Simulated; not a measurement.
# HfB (Fm-3m): convergence with xc grid

Aim: find how far xc grid must go before the results for HfB settle, at PBE. This setting moves, with any that are tied to it; all else stays.

Program: an electronic-structure code. These are calculated values, not measurements. Logs are shortened: lines on timing, memory, paths and dates and some standing lists are left out, and cuts for length are marked.

## (1) The structure

Symmetry: Fm-3m, No. 225, cubic system. Conventional cell: a = 4.620 Å, b = 4.620 Å, c = 4.620 Å, α = 90.00°, β = 90.00°, γ = 90.00°. Hf (site symmetry m-3m) has 6 B at 2.31 Å as nearest neighbours. B (site symmetry m-3m) is surrounded by 6 Hf at 2.31 Å.

## (2) With xc grid 1

Contents of input.yaml:

```yaml
crystal:
  lattice:
    - [0.0, 2.31, 2.31]
    - [2.31, 0.0, 2.31]
    - [2.31, 2.31, 0.0]
  atoms:
    - { symbol: Hf, position: [0.5, 0.5, 0.5] }
    - { symbol: B, position: [0.0, 0.0, 0.0] }
hamiltonian:
  xc: pbe
  pseudopotentials: { kind: paw, level: accurate }
kpoints:
  mp_grid: { grid: [8, 8, 8] }
scf:
  occupations: { method: fermi_dirac, width: 0.05 }
output:
  forces: true
  stress: true
  eigenvalues: true
basis:
  xc_grid: 1
```

Potentials or basis: built-in PAW earlier set.

Launch:

```bash
$ dft run input.yaml --threads 2 --pin off --max-ram 5632MiB --backend cpu --events-out ev --progress --plain --runs-dir out
```

It took 1.8 s on 2 threads of Arm Neoverse N1, shared host; peak memory 0.29 GiB.

What came out:

```
Free energy            : -15893.9226 eV
Pressure               : 30.0 GPa
Band gap on the k mesh : none (metal or under the smearing width)
```

## (3) With xc grid 2

Edit input.yaml of step 2 so:

```diff
@@ -20,2 +20,2 @@
 basis:
-  xc_grid: 1
+  xc_grid: 2
```

Potentials or basis: built-in PAW earlier set.

Launch:

```bash
$ dft run input.yaml --threads 2 --pin off --max-ram 5632MiB --backend cpu --events-out ev --progress --plain --runs-dir out
```

Wall time 1.8 s (2 threads of Arm Neoverse N1, shared host); peak memory 0.29 GiB.

Results:

* Free energy: -15893.9226 eV
* Pressure: 30.0 GPa
* Band gap on the k mesh: none (metal or under the smearing width)

## (4) With xc grid 3

Edit input.yaml of step 3 so:

```diff
@@ -20,2 +20,2 @@
 basis:
-  xc_grid: 2
+  xc_grid: 3
```

Launch:

```bash
$ dft run input.yaml --threads 2 --pin off --max-ram 5632MiB --backend cpu --events-out ev --progress --plain --runs-dir out
```

It took 1.8 s on 2 threads of Arm Neoverse N1, shared host; peak memory 0.32 GiB.

The run converged. Its results:

```
Free energy            : -15893.9226 eV
Pressure               : 30.0 GPa
Band gap on the k mesh : none (metal or under the smearing width)
```

## (5) With xc grid 4

Edit input.yaml of step 4 so:

```diff
@@ -20,2 +20,2 @@
 basis:
-  xc_grid: 3
+  xc_grid: 4
```

Launch:

```bash
$ dft run input.yaml --threads 2 --pin off --max-ram 5632MiB --backend cpu --events-out ev --progress --plain --runs-dir out
```

Run time: 1.8 s. Hardware: 2 threads of Arm Neoverse N1, shared host; peak memory 0.36 GiB.

It converged, with:

```
Free energy            : -15893.9226 eV
Pressure               : 30.0 GPa
Band gap on the k mesh : none (metal or under the smearing width)
```

## (6) With xc grid 5

Edit input.yaml of step 5 so:

```diff
@@ -20,2 +20,2 @@
 basis:
-  xc_grid: 4
+  xc_grid: 5
```

Potentials or basis: built-in PAW earlier set.

Launch:

```bash
$ dft run input.yaml --threads 2 --pin off --max-ram 5632MiB --backend cpu --events-out ev --progress --plain --runs-dir out
```

Log:

```text
Warning: RAYON_NUM_THREADS=2 ignored (pool sized by the plan → 2); use --threads N
Engine: dft, aarch64-unknown-linux-gnu
Pseudopotentials: kind: paw, level: accurate
Pseudopotential: Hf, paw, valence charge 26, recommended cutoff 620 eV (high), Hf.paw
Pseudopotential: B, paw, valence charge 3, recommended cutoff 760 eV (high), B.paw
Functional definition: PBE
  parameter kappa = 0.804
  parameter beta = 0.06672455060314922
  exchange = pbe_x(kappa = kappa, mu = beta*pi^2/3)
  correlation = pbe_c(beta = beta)
Crystal: 2 atoms, lattice volume = 24.653 Å³
Basis set: ecut = 760 eV, 1211 PW (Γ), exchange–correlation on 150×150×150 points (125 copies of the dense FFT grid, shifted against one another)
Bands: 19, of which v1, the nominal top of the filled ones, is band 15 counted from 1 (14 counted from 0)
Symmetry: 48 space group operations
Space group: Fm-3m (ITA 225), of the structure as read, at distance tolerance 2.9e-5 Å
k-points: 29 of 512
Non-local potential: Hf, projectors of the file, l = 0: 3, l = 1: 3, l = 2: 2, l = 3: 3
Non-local potential: B, projectors of the file, l = 0: 3, l = 1: 2
PAW form: soft (Blöchl's): semilocal exchange-correlation on the pseudo side does not see the compensation charge
PAW one-centre angular grid: Hf, 590 points (default); XC on 96 Gauss nodes
PAW one-centre angular grid: B, 110 points (default); XC on 64 Gauss nodes
Initial density: superposition of atomic densities (chi_scale 0.1, normalization cell, long waves kept (reshape's long-wave potential 0.00 eV rms))
Initial wavefunctions: pseudopotential atomic-orbital guess
Functional: x = pbe(κ = 0.804, μ = 0.2195149727645171), c = pbe(β = 0.06672455060314922)
SCF iter   1: F=—  HF=-15894.635830 eV  |F-HF|=—  |Δ(HF+E_count)|=         —  Δρ=7.98e-2  dr2=2.21e0  ethr=3.10e-3  ⟨swp⟩=5.9  Hψ=2402  notcnv=0
preconditioner: auto → Kerker (q_TF=auto, 2.803 Å⁻¹)  [metal: Δε(μ)=0.097 eV  Ē_g=17.085 eV  σ=0.050 eV  W_gap=0.44  n_scr=14 (ndim 8)  ℏωp=38.9 eV  f_vac=0.000  D(μ)=1.12/eV (n_scr^D=14)]
SCF iter   2: F=—  HF=-15894.081163 eV  |F-HF|=—  |Δ(HF+E_count)|=   5.55e-1  Δρ=3.70e-2  dr2=4.55e-1  ethr=3.10e-3  ⟨swp⟩=2.6  Hψ=1217  notcnv=0  defer=7
preconditioner: auto → none  [insulator: Δε(μ)=0.134 eV  Ē_g=17.876 eV  σ=0.050 eV  W_gap=0.57  n_scr=14 (ndim 8)  ℏωp=38.9 eV  f_vac=0.000  D(μ)=1.03/eV (n_scr^D=14)  ε∞_Penn≈5.7]
SCF iter   3: F=—  HF=-15893.951945 eV  |F-HF|=—  |Δ(HF+E_count)|=   1.29e-1  Δρ=1.54e-2  dr2=2.86e-2  ethr=1.57e-3  ⟨swp⟩=2.6  Hψ=1238  notcnv=0  defer=7
SCF iter   4: F=—  HF=-15893.920936 eV  |F-HF|=—  |Δ(HF+E_count)|=   3.10e-2  Δρ=3.77e-3  dr2=1.17e-3  ethr=9.86e-5  ⟨swp⟩=2.0  Hψ=1088  notcnv=0  defer=7
SCF iter   5: F=—  HF=-15893.922671 eV  |F-HF|=—  |Δ(HF+E_count)|=   1.74e-3  Δρ=6.91e-4  dr2=6.26e-5  ethr=4.05e-6  ⟨swp⟩=2.2  Hψ=1049  notcnv=0  defer=6
SCF iter   6: F=—  HF=-15893.922604 eV  |F-HF|=—  |Δ(HF+E_count)|=   6.74e-5  Δρ=7.31e-5  dr2=5.09e-7  ethr=2.16e-7  ⟨swp⟩=2.0  Hψ=958  notcnv=0  defer=6
SCF iter   7: F=-15893.922602 eV  HF=-15893.922602 eV  |F-HF|=7.77e-10  |Δ(HF+E_count)|=   1.72e-6  Δρ=3.15e-6  dr2=8.97e-10  ethr=3.45e-10  ⟨swp⟩=8.3  Hψ=2665  notcnv=0
SCF 1 converged in 7 iterations: F = -15893.922602 eV  dr2 = 8.97e-10
SCF converged after 7 iterations
Free energy (F): -15893.922602 eV
Harris-Foulkes:  -15893.922602 eV  (|F-HF|=7.77e-10)
Internal energy: -15893.911671 eV  (E = F + TS)
E sigma→0 (E₀):  -15893.917136 eV
Entropy (-TS):   -0.010931 eV (-5.466 meV/atom)
Fermi energy:    18.355912 eV
--- Per-component energies (eV) ---
  E_band       = 81.164919
  E_kinetic    = 500.651715
  E_local      = -8667.244019  (includes V_loc(G=0)·N_el)
  E_nonlocal   = 2447.952140
  E_hartree    = 2956.798300
  E_xc         = -601.787309
  E_vxc        = -307.762563  (∫ρ·V_xc dr)
  E_paw        = -7370.987934  (= ΣΔE_a)
  E_vpaw       = 193.972273  (= ΣTr[D̂ρ^β])
  E_aug_tail   = 0.000000  (compensation charges beyond the density's cutoff)
  E_ewald      = -5159.294563
  E_smearing   = -0.010931  (= −TS)
  E_closure    = -0.000000  (closes the sum)
  Σ components = -15893.922602   (vs F -15893.922602, Δ=0.00e0)
--- Forces (eV/Å), atoms counted from 1 ---
  atom   1  Hf     0.00000000     0.00000000    -0.00000000
  atom   2  B     -0.00000000     0.00000000     0.00000000
  max |Σ_I F_I| component: 2.17e-28 eV/Å
--- Stress (GPa, compression-positive) ---
       29.971613      -0.000000       0.000000
        0.000000      29.971613      -0.000000
        0.000000      -0.000000      29.971613
  P = ⅓ Tr σ = 29.9716 GPa (299.716 kbar)
--- Band table (eV; the first three rows and the last of 29) ---
  k-point 0: bands = ["-41.6018", "-10.0729", "-10.0729", "-10.0729", "8.4067", "8.4084", "8.4084", "8.4084", "8.4988", "8.4988", "8.4988", "8.7246", "20.4601", "20.4601", "20.4601", "22.3365", "22.3365", "22.3365", "22.4787"]
  k-point 1: bands = ["-41.5951", "-10.1860", "-10.0844", "-10.0844", "8.4021", "8.4137", "8.4176", "8.4176", "8.4896", "8.4896", "8.4992", "9.1730", "19.2218", "19.8233", "19.8233", "21.2614", "21.2614", "22.9040", "25.0805"]
  k-point 2: bands = ["-41.5792", "-10.4491", "-10.1120", "-10.1120", "8.3928", "8.4317", "8.4392", "8.4392", "8.4701", "8.4701", "8.5002", "10.3723", "17.3199", "18.2660", "18.2660", "22.3030", "22.3030", "23.4968", "28.1053"]
  k-point 28: bands = ["-41.5412", "-10.5363", "-10.5363", "-10.3368", "8.4358", "8.4415", "8.4415", "8.4504", "8.4667", "8.4667", "8.4717", "12.6493", "16.9644", "16.9644", "17.0165", "23.8140", "23.8140", "26.1715", "26.2974"]
```

Run time: 2 s. Hardware: 2 threads of Arm Neoverse N1, shared host; peak memory 0.43 GiB.

Results:

```yaml
Free_energy: -15893.9226 eV
Pressure: 30.0 GPa
Band_gap_on_the_k_mesh: none (metal or under the smearing width)
```

## (7) The series at a glance

| xc grid | energy less the tightest run, at zero smearing (meV/atom) | SCF cycles | CPU time (s) | peak memory (GiB) |
| --- | --- | --- | --- | --- |
| 1 | 0.00 | 7 | 3.4 | 0.29 |
| 2 | 0.00 | 7 | 3.2 | 0.29 |
| 3 | 0.00 | 7 | 3.4 | 0.32 |
| 4 | 0.00 | 7 | 3.4 | 0.36 |
| 5 | 0.00 | 7 | 3.7 | 0.43 |

Against the tightest run, the energy stays within 1 meV/atom from 1 on. The tightest run that finished is the yardstick and may itself not be fully converged.

Caveats: the pressure on the cell as given is tens of GPa.
